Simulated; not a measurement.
# CH9GaGeOSi: single points with varied inputs, part 2 of 2

Gaussian basis; the settings change from run to run. Earlier steps stand in the parts before.

**7. r2SCANh/def2-SVP**

Set apart from the defaults: finite nuclei, D4 dispersion, high accuracy.

in.yaml

```yaml
crystal:
  periodic: [false, false, false]
  atoms:
    - {symbol: O, position_ang: [-0.898778, 0.885828, 0.928868]}
    - {symbol: Si, position_ang: [0.613699, 0.569606, 0.208044]}
    - {symbol: Ge, position_ang: [1.508374, -1.437455, 1.130695]}
    - {symbol: C, position_ang: [0.005548, 0.470092, -1.521549]}
    - {symbol: Ga, position_ang: [-1.952678, 0.600153, -1.022534]}
    - {symbol: H, position_ang: [-1.071929, 0.835423, 1.869946]}
    - {symbol: H, position_ang: [1.511340, 1.712765, 0.536235]}
    - {symbol: H, position_ang: [1.467620, -1.403620, 2.671494]}
    - {symbol: H, position_ang: [0.701737, -2.661208, 0.663793]}
    - {symbol: H, position_ang: [2.973469, -1.627790, 0.702919]}
    - {symbol: H, position_ang: [0.332381, 1.302896, -2.145255]}
    - {symbol: H, position_ang: [0.238581, -0.472566, -2.017454]}
    - {symbol: H, position_ang: [-2.694843, 1.968970, -1.220188]}
    - {symbol: H, position_ang: [-2.734490, -0.743105, -0.785026]}
basis:
  gaussian: {orbitals: def2-SVP, nuclear_model: gaussian}
hamiltonian: {xc: {name: r2SCANh}, dispersion: d4}
accuracy: high
output: {forces: true}
```

On the command line:

```sh
$ dft run in.yaml --threads 2 --pin off --events-out ev --progress --plain --max-ram 32768MiB --backend cpu
```

The program printed:

```text
Functional definition: r2SCANh
  name "r2SCANh"
  cite "Bursch, Neugebauer, Ehlert & Grimme, J. Chem. Phys. 156, 134105 (2022) doi:10.1063/5.0086040"
  cite "Furness, Kaplan, Ning, Perdew & Sun, J. Phys. Chem. Lett. 11, 8208 (2020) doi:10.1021/acs.jpclett.0c02405"
  cite "Furness, Kaplan, Ning, Perdew & Sun, J. Phys. Chem. Lett. 11, 9248 (2020) doi:10.1021/acs.jpclett.0c03077"
  parent r2scan
  parameter a = 0.1
  parameter k0 = 0.174
  parameter k1 = 0.065
  parameter a1 = 4.9479
  exchange = (1 - a)*r2scan_x(k0 = k0, k1 = k1, a1 = a1) + a*exact_x
  correlation = r2scan_c
3426 factors; integrals over basis functions are off by at most 1.0e-8 eV
mean field evaluation 1: about -119974.4557 eV, gradient 6.6e1 eV
mean field evaluation 2: about -119962.0115 eV, gradient 9.8e1 eV
mean field evaluation 4: about -119983.1025 eV, gradient 6.2e0 eV
mean field evaluation 8: about -119983.2526 eV, gradient 3.4e-1 eV
mean field evaluation 16: about -119983.2529 eV, gradient 9.2e-5 eV
mean field -119983.25292915 eV, -4409.3032175763 hartree, gradient 4.9e-8 eV, S^2 0.000000; 0 other end points of the search recorded, 0 dependent functions left out
the calculation of the forces begins
reference -119983.25293017 eV, -4409.3032176139 hartree; 50, 50 occupied and 105, 105 virtual orbitals, 3426 factors
Total energy: -119983.35508185 eV, -4409.3069716188 hartree
Atom 0 at    -0.898778     0.885828     0.928868 Å, force    -0.454728     0.025155    -0.038000 eV/Å
Atom 1 at     0.613699     0.569606     0.208044 Å, force     0.564179    -0.113307    -0.103976 eV/Å
Atom 2 at     1.508374    -1.437455     1.130695 Å, force    -0.008397     0.001242     0.011958 eV/Å
Atom 3 at     0.005548     0.470092    -1.521549 Å, force    -0.273855    -0.000116     0.175770 eV/Å
Atom 4 at    -1.952678     0.600153    -1.022534 Å, force    -0.040830     0.030319     0.083293 eV/Å
Atom 5 at    -1.071929     0.835423     1.869946 Å, force    -0.093154     0.013631     0.223423 eV/Å
Atom 6 at     1.511340     1.712765     0.536235 Å, force     0.063990     0.053766     0.022198 eV/Å
Atom 7 at     1.467620    -1.403620     2.671494 Å, force     0.005334    -0.011430    -0.055573 eV/Å
Atom 8 at     0.701737    -2.661208     0.663793 Å, force     0.029436     0.041206     0.022083 eV/Å
Atom 9 at     2.973469    -1.627790     0.702919 Å, force    -0.051434    -0.002171     0.017859 eV/Å
Atom 10 at     0.332381     1.302896    -2.145255 Å, force     0.096213     0.215927    -0.179352 eV/Å
Atom 11 at     0.238581    -0.472566    -2.017454 Å, force     0.066298    -0.245860    -0.159574 eV/Å
Atom 12 at    -2.694843     1.968970    -1.220188 Å, force     0.046787    -0.073368    -0.001028 eV/Å
Atom 13 at    -2.734490    -0.743105    -0.785026 Å, force     0.050161     0.065006    -0.019081 eV/Å
Dipole moment:     0.251177     0.024868     0.321245 e Å
```

Wall time 27 s (2 threads of AMD EPYC 7R13, shared host); peak memory 1.1 GiB.

Largest force 0.585 eV/Å, dipole 1.96 D.

**8. PBE0/cc-pVTZ**

Options: D3(BJ) with three-body dispersion.

in.yaml: that of step 7 with these lines changed.

```diff
@@ -18,5 +18,4 @@
 basis:
-  gaussian: {orbitals: def2-SVP, nuclear_model: gaussian}
-hamiltonian: {xc: {name: r2SCANh}, dispersion: d4}
-accuracy: high
+  gaussian: {orbitals: cc-pVTZ}
+hamiltonian: {xc: {name: PBE0}, dispersion: d3bjatm}
 output: {forces: true}
```

On the command line:

```sh
$ dft run in.yaml --threads 2 --pin off --events-out ev --progress --plain --max-ram 32768MiB --backend cuda --devices 0, --max-vram 18GiB
```

The program printed:

```text
Functional definition: PBE0
  name "PBE0"
  cite "Adamo & Barone, J. Chem. Phys. 110, 6158 (1999) doi:10.1063/1.478522"
  cite "Perdew, Burke & Ernzerhof, Phys. Rev. Lett. 77, 3865 (1996) doi:10.1103/PhysRevLett.77.3865"
  parent pbe
  parameter a = 0.25
  parameter kappa = 0.804
  parameter beta = 0.06672455060314922
  exchange = (1 - a)*pbe_x(kappa = kappa, mu = beta*pi^2/3) + a*exact_x
  correlation = pbe_c(beta = beta)
1978 factors; their error is unknown
mean field evaluation 1: about -119978.6431 eV, gradient 7.1e1 eV
mean field evaluation 2: about -119966.8836 eV, gradient 9.9e1 eV
mean field evaluation 4: about -119987.9762 eV, gradient 6.5e0 eV
mean field evaluation 8: about -119988.4852 eV, gradient 4.3e-1 eV
mean field evaluation 16: about -119988.4854 eV, gradient 6.8e-5 eV
mean field -119988.48537230 eV, -4409.4955063157 hartree, gradient 6.8e-5 eV, S^2 0.000000; 0 other end points of the search recorded, 0 dependent functions left out
the calculation of the forces begins
reference -119988.48541673 eV, -4409.4955079485 hartree; 50, 50 occupied and 256, 256 virtual orbitals, 1978 factors
Total energy: -119988.80585253 eV, -4409.5072837469 hartree
Atom 0 at    -0.898778     0.885828     0.928868 Å, force    -0.189926     0.034214     0.150416 eV/Å
Atom 1 at     0.613699     0.569606     0.208044 Å, force     0.199295    -0.042197     0.005678 eV/Å
Atom 2 at     1.508374    -1.437455     1.130695 Å, force     0.025020    -0.056431     0.031273 eV/Å
Atom 3 at     0.005548     0.470092    -1.521549 Å, force    -0.050794    -0.005643    -0.135236 eV/Å
Atom 4 at    -1.952678     0.600153    -1.022534 Å, force    -0.033120    -0.000758    -0.016889 eV/Å
Atom 5 at    -1.071929     0.835423     1.869946 Å, force     0.011730     0.001601    -0.069078 eV/Å
Atom 6 at     1.511340     1.712765     0.536235 Å, force     0.029191     0.039684     0.011986 eV/Å
Atom 7 at     1.467620    -1.403620     2.671494 Å, force     0.000446     0.000603    -0.024465 eV/Å
Atom 8 at     0.701737    -2.661208     0.663793 Å, force     0.011947     0.021727     0.006924 eV/Å
Atom 9 at     2.973469    -1.627790     0.702919 Å, force    -0.021733     0.002696     0.004603 eV/Å
Atom 10 at     0.332381     1.302896    -2.145255 Å, force    -0.004667    -0.023617     0.016817 eV/Å
Atom 11 at     0.238581    -0.472566    -2.017454 Å, force    -0.001408     0.027121     0.015347 eV/Å
Atom 12 at    -2.694843     1.968970    -1.220188 Å, force     0.011854    -0.019742     0.004703 eV/Å
Atom 13 at    -2.734490    -0.743105    -0.785026 Å, force     0.012164     0.020740    -0.002079 eV/Å
Dipole moment:     0.242285     0.024871     0.296714 e Å
```

It took 13 s on 1 × H100 (card shared with other runs) with 2 threads of AMD EPYC 7R13, shared host; peak host memory 0.98 GiB.

Largest force 0.245 eV/Å, dipole 1.84 D.

**9. PBE-QIDH/ANO-RCC-VTZP**

This run has multiplicity 3, atoms shaken by 0.08 Å, a grid of angular degree 47.

in.yaml

```yaml
crystal:
  periodic: [false, false, false]
  atoms:
    - {symbol: O, position_ang: [-0.951457, 0.807187, 0.957625]}
    - {symbol: Si, position_ang: [0.568708, 0.547402, 0.127599]}
    - {symbol: Ge, position_ang: [1.594470, -1.380395, 1.033264]}
    - {symbol: C, position_ang: [0.087381, 0.487908, -1.620933]}
    - {symbol: Ga, position_ang: [-1.844823, 0.467906, -0.984205]}
    - {symbol: H, position_ang: [-0.974857, 0.855908, 1.767011]}
    - {symbol: H, position_ang: [1.617581, 1.696516, 0.609408]}
    - {symbol: H, position_ang: [1.430592, -1.387660, 2.871831]}
    - {symbol: H, position_ang: [0.600615, -2.590705, 0.642381]}
    - {symbol: H, position_ang: [2.998484, -1.558320, 0.635684]}
    - {symbol: H, position_ang: [0.311960, 1.341612, -2.258767]}
    - {symbol: H, position_ang: [0.168396, -0.431925, -2.072475]}
    - {symbol: H, position_ang: [-2.616055, 1.887364, -1.100971]}
    - {symbol: H, position_ang: [-2.770710, -0.783972, -0.919300]}
basis:
  gaussian: {orbitals: ANO-RCC-VTZP, final_grid: {core_spheres: 20, valence_spheres: 16, degree: 47}}
magnetization: {spin_polarized: true, initial_magnetization: 2}
hamiltonian: {xc: {name: PBE-QIDH}}
output: {forces: true}
```

Same command.

The program printed:

```text
Functional definition: PBE-QIDH
  name "PBE-QIDH"
  cite "Brémond, Sancho-García, Pérez-Jiménez & Adamo, J. Chem. Phys. 141, 031101 (2014) doi:10.1063/1.4890314"
  cite "Perdew, Burke & Ernzerhof, Phys. Rev. Lett. 77, 3865 (1996) doi:10.1103/PhysRevLett.77.3865"
  parameter a = 3^(-1/3)
  parameter c = 1/3
  exchange = (1 - a)*pbe_x + a*exact_x
  correlation = (1 - c)*pbe_c + c*(mp2_os + mp2_ss)
1838 factors; integrals over basis functions are off by at most 1.0e-3 eV
mean field evaluation 1: about -121067.4893 eV, gradient 4.1e1 eV
mean field evaluation 2: about -121067.5694 eV, gradient 4.1e1 eV
mean field evaluation 4: about -121074.6713 eV, gradient 4.9e0 eV
mean field evaluation 8: about -121074.9379 eV, gradient 1.2e0 eV
mean field evaluation 16: about -121075.2335 eV, gradient 4.3e-1 eV
mean field evaluation 32: about -121075.5046 eV, gradient 1.8e-6 eV
mean field -121075.50464475 eV, -4449.4427277700 hartree, gradient 1.8e-6 eV, S^2 2.008358; 2 other end points of the search recorded, 0 dependent functions left out
25 core orbitals not correlated: weight in the atoms' cores, before any rotation towards them, 1.000 or more for the frozen orbitals, at most 0.000 for the correlated occupied ones
reference -121075.50467773 eV, -4449.4427289820 hartree; 26, 24 occupied and 255, 257 virtual orbitals, 1838 factors
second order -46.84355851 eV of doubles, -0.00000000 eV of singles
the calculation of the forces begins
Total energy: -121091.11919724 eV, -4450.0165519899 hartree
Relativity: scalar
Atom 0 at    -0.951457     0.807187     0.957625 Å, force     1.956790    -1.182120   -14.242726 eV/Å
Atom 1 at     0.568708     0.547402     0.127599 Å, force     2.018545     1.681640     1.689463 eV/Å
Atom 2 at     1.594470    -1.380395     1.033264 Å, force    -1.745042    -0.539455    -3.378604 eV/Å
Atom 3 at     0.087381     0.487908    -1.620933 Å, force    -1.520934     1.708955     1.393867 eV/Å
Atom 4 at    -1.844823     0.467906    -0.984205 Å, force    -1.713809     1.323244    -0.653186 eV/Å
Atom 5 at    -0.974857     0.855908     1.767011 Å, force    -0.651366     0.723745    13.180325 eV/Å
Atom 6 at     1.617581     1.696516     0.609408 Å, force    -1.474382    -1.189380    -0.686025 eV/Å
Atom 7 at     1.430592    -1.387660     2.871831 Å, force    -0.438751    -0.051844     3.406404 eV/Å
Atom 8 at     0.600615    -2.590705     0.642381 Å, force     1.130945     0.656807     0.376165 eV/Å
Atom 9 at     2.998484    -1.558320     0.635684 Å, force     0.784266    -0.316663    -0.381710 eV/Å
Atom 10 at     0.311960     1.341612    -2.258767 Å, force     0.025175    -0.170025     0.246053 eV/Å
Atom 11 at     0.168396    -0.431925    -2.072475 Å, force     0.656957    -1.908837    -1.076216 eV/Å
Atom 12 at    -2.616055     1.887364    -1.100971 Å, force     0.479581    -0.767826     0.023022 eV/Å
Atom 13 at    -2.770710    -0.783972    -0.919300 Å, force     0.492026     0.031758     0.103167 eV/Å
Dipole moment:     0.254744     0.024500     0.204126 e Å
```

Wall time 37 s (1 × H100 (card shared with other runs) with 2 threads of AMD EPYC 7R13, shared host); peak host memory 2.6 GiB.

Largest force 14.425 eV/Å, dipole 1.57 D, ⟨S²⟩ 2.008.

**10. wB97/STO-3G**

in.yaml

```yaml
crystal:
  periodic: [false, false, false]
  atoms:
    - {symbol: O, position_ang: [-0.898778, 0.885828, 0.928868]}
    - {symbol: Si, position_ang: [0.613699, 0.569606, 0.208044]}
    - {symbol: Ge, position_ang: [1.508374, -1.437455, 1.130695]}
    - {symbol: C, position_ang: [0.005548, 0.470092, -1.521549]}
    - {symbol: Ga, position_ang: [-1.952678, 0.600153, -1.022534]}
    - {symbol: H, position_ang: [-1.071929, 0.835423, 1.869946]}
    - {symbol: H, position_ang: [1.511340, 1.712765, 0.536235]}
    - {symbol: H, position_ang: [1.467620, -1.403620, 2.671494]}
    - {symbol: H, position_ang: [0.701737, -2.661208, 0.663793]}
    - {symbol: H, position_ang: [2.973469, -1.627790, 0.702919]}
    - {symbol: H, position_ang: [0.332381, 1.302896, -2.145255]}
    - {symbol: H, position_ang: [0.238581, -0.472566, -2.017454]}
    - {symbol: H, position_ang: [-2.694843, 1.968970, -1.220188]}
    - {symbol: H, position_ang: [-2.734490, -0.743105, -0.785026]}
basis:
  gaussian: {orbitals: STO-3G}
hamiltonian: {xc: {name: wB97}}
output: {forces: true}
```

On the command line:

```sh
$ dft run in.yaml --threads 2 --pin off --events-out ev --progress --plain --max-ram 32768MiB --backend cpu
```

The program printed:

```text
Functional definition: wB97
  name "wB97"
  cite "Chai & Head-Gordon, J. Chem. Phys. 128, 084106 (2008) doi:10.1063/1.2834918"
  cite "Becke, J. Chem. Phys. 107, 8554 (1997) doi:10.1063/1.475007"
  parameter omega = 0.4/bohr
  parameter cx1 = 1.13116
  parameter cx2 = -2.74915
  parameter cx3 = 12.0900
  parameter cx4 = -5.71642
  parameter css1 = -2.55352
  parameter css2 = 11.8926
  parameter css3 = -26.9452
  parameter css4 = 17.0927
  parameter cos1 = 3.99051
  parameter cos2 = -17.0066
  parameter cos3 = 1.07292
  parameter cos4 = 8.88211
  # The coefficients of nought are those of the uniform gas.
  exchange = spin_sum(e_x_unif_sr(omega)*poly(b97_u_x, 1, cx1, cx2, cx3, cx4)) + exact_x_lr(omega)
  correlation = spin_sum(e_c_pw_same_spin*poly(b97_u_same, 1, css1, css2, css3, css4))
      + integral(e_c_pw_opposite_spin*poly(b97_u_opposite, 1, cos1, cos2, cos3, cos4))
730 factors; integrals over basis functions are off by at most 7.2e-5 eV
303 factors; integrals over basis functions are off by at most 1.7e-6 eV
mean field evaluation 1: about -117949.1297 eV, gradient 6.1e2 eV
mean field evaluation 2: about -117214.0640 eV, gradient 4.0e2 eV
mean field evaluation 4: about -118081.3074 eV, gradient 1.5e2 eV
mean field evaluation 8: about -118114.9959 eV, gradient 2.0e2 eV
mean field evaluation 16: about -118612.6784 eV, gradient 9.5e-2 eV
mean field evaluation 32: about -118610.1636 eV, gradient 1.4e1 eV
mean field -118612.15835906 eV, -4358.9164214870 hartree, gradient 4.2e-5 eV, S^2 0.000000; 4 other end points of the search recorded, 0 dependent functions left out
the calculation of the forces begins
reference -118612.15835047 eV, -4358.9164211713 hartree; 50, 50 occupied and 14, 14 virtual orbitals, 730 factors
Total energy: -118612.15835047 eV, -4358.9164211713 hartree
Atom 0 at    -0.898778     0.885828     0.928868 Å, force    -1.043100     0.244128    -4.882837 eV/Å
Atom 1 at     0.613699     0.569606     0.208044 Å, force     2.540992    -0.901944     1.266984 eV/Å
Atom 2 at     1.508374    -1.437455     1.130695 Å, force     0.483126    -0.948799     0.460839 eV/Å
Atom 3 at     0.005548     0.470092    -1.521549 Å, force    -2.860002     0.321494     1.072155 eV/Å
Atom 4 at    -1.952678     0.600153    -1.022534 Å, force    -0.773287     0.077812     0.499466 eV/Å
Atom 5 at    -1.071929     0.835423     1.869946 Å, force    -0.475930    -0.329068     2.279103 eV/Å
Atom 6 at     1.511340     1.712765     0.536235 Å, force    -0.657339    -0.728186    -0.208239 eV/Å
Atom 7 at     1.467620    -1.403620     2.671494 Å, force     0.074176    -0.058090    -2.552975 eV/Å
Atom 8 at     0.701737    -2.661208     0.663793 Å, force     1.337778     1.999083     0.770975 eV/Å
Atom 9 at     2.973469    -1.627790     0.702919 Å, force    -2.432992     0.310928     0.717542 eV/Å
Atom 10 at     0.332381     1.302896    -2.145255 Å, force     0.101818    -0.037737    -0.040190 eV/Å
Atom 11 at     0.238581    -0.472566    -2.017454 Å, force     0.108622     0.023773    -0.010694 eV/Å
Atom 12 at    -2.694843     1.968970    -1.220188 Å, force     1.751167    -2.751706     0.758408 eV/Å
Atom 13 at    -2.734490    -0.743105    -0.785026 Å, force     1.844971     2.778312    -0.130535 eV/Å
Dipole moment:     0.537004     0.014414     0.680010 e Å
```

Wall time 7.5 s (2 threads of AMD EPYC 7R13, shared host).

Largest force 4.999 eV/Å, dipole 4.16 D.

**11. All runs side by side**

```
                level  charge  multiplicity  geometry  functions  energy (eV)   time
        PBE0/def2-SVP       0             1    shaken        155  -119961.813   11 s
  r2SCAN50/def2-TZVPP       1             2   relaxed        326  -119992.323   13 s
       PBE/def2-TZVPD       0             1    shaken        309  -119976.376    9 s
   CCSD(T)/def2-mTZVP       0             3    shaken        164  -119899.322   16 s
        wB97X/cc-pVDZ       0             1    shaken        145  -120001.851   50 s
     r2SCANh/def2-SVP       0             1   relaxed        155  -119983.355   27 s
         PBE0/cc-pVTZ       0             1   relaxed        306  -119988.806   13 s
PBE-QIDH/ANO-RCC-VTZP       0             3    shaken        306  -121091.119   37 s
          wB97/STO-3G       0             1   relaxed         64  -118612.158  7.5 s
```

**12. Outcome**

This closing draws on all 2 parts.

```
                                         quantity                value
                                             runs                    9
                                         quickest   wB97/STO-3G, 7.5 s
                                          slowest  wB97X/cc-pVDZ, 50 s
spread of total energies, same state and geometry            1376.6 eV
                  dipole, same state and geometry       1.84 to 4.16 D
```

In words: Run time spans a factor of 7, from wB97/STO-3G to wB97X/cc-pVDZ. The jobs differ in tasks and options as well as level. Total energies at one charge and spin differ by 1377 eV between levels, so only differences within one level mean anything. At the PBE0-D4/def2-TZVP geometry and in the same state, runs without warnings or point charges leave forces up to 5.00 eV/Å (wB97/STO-3G), against 16.5 eV/Å where the atoms were moved. At that geometry and state the dipole changes by 126 % between the lowest and highest value.
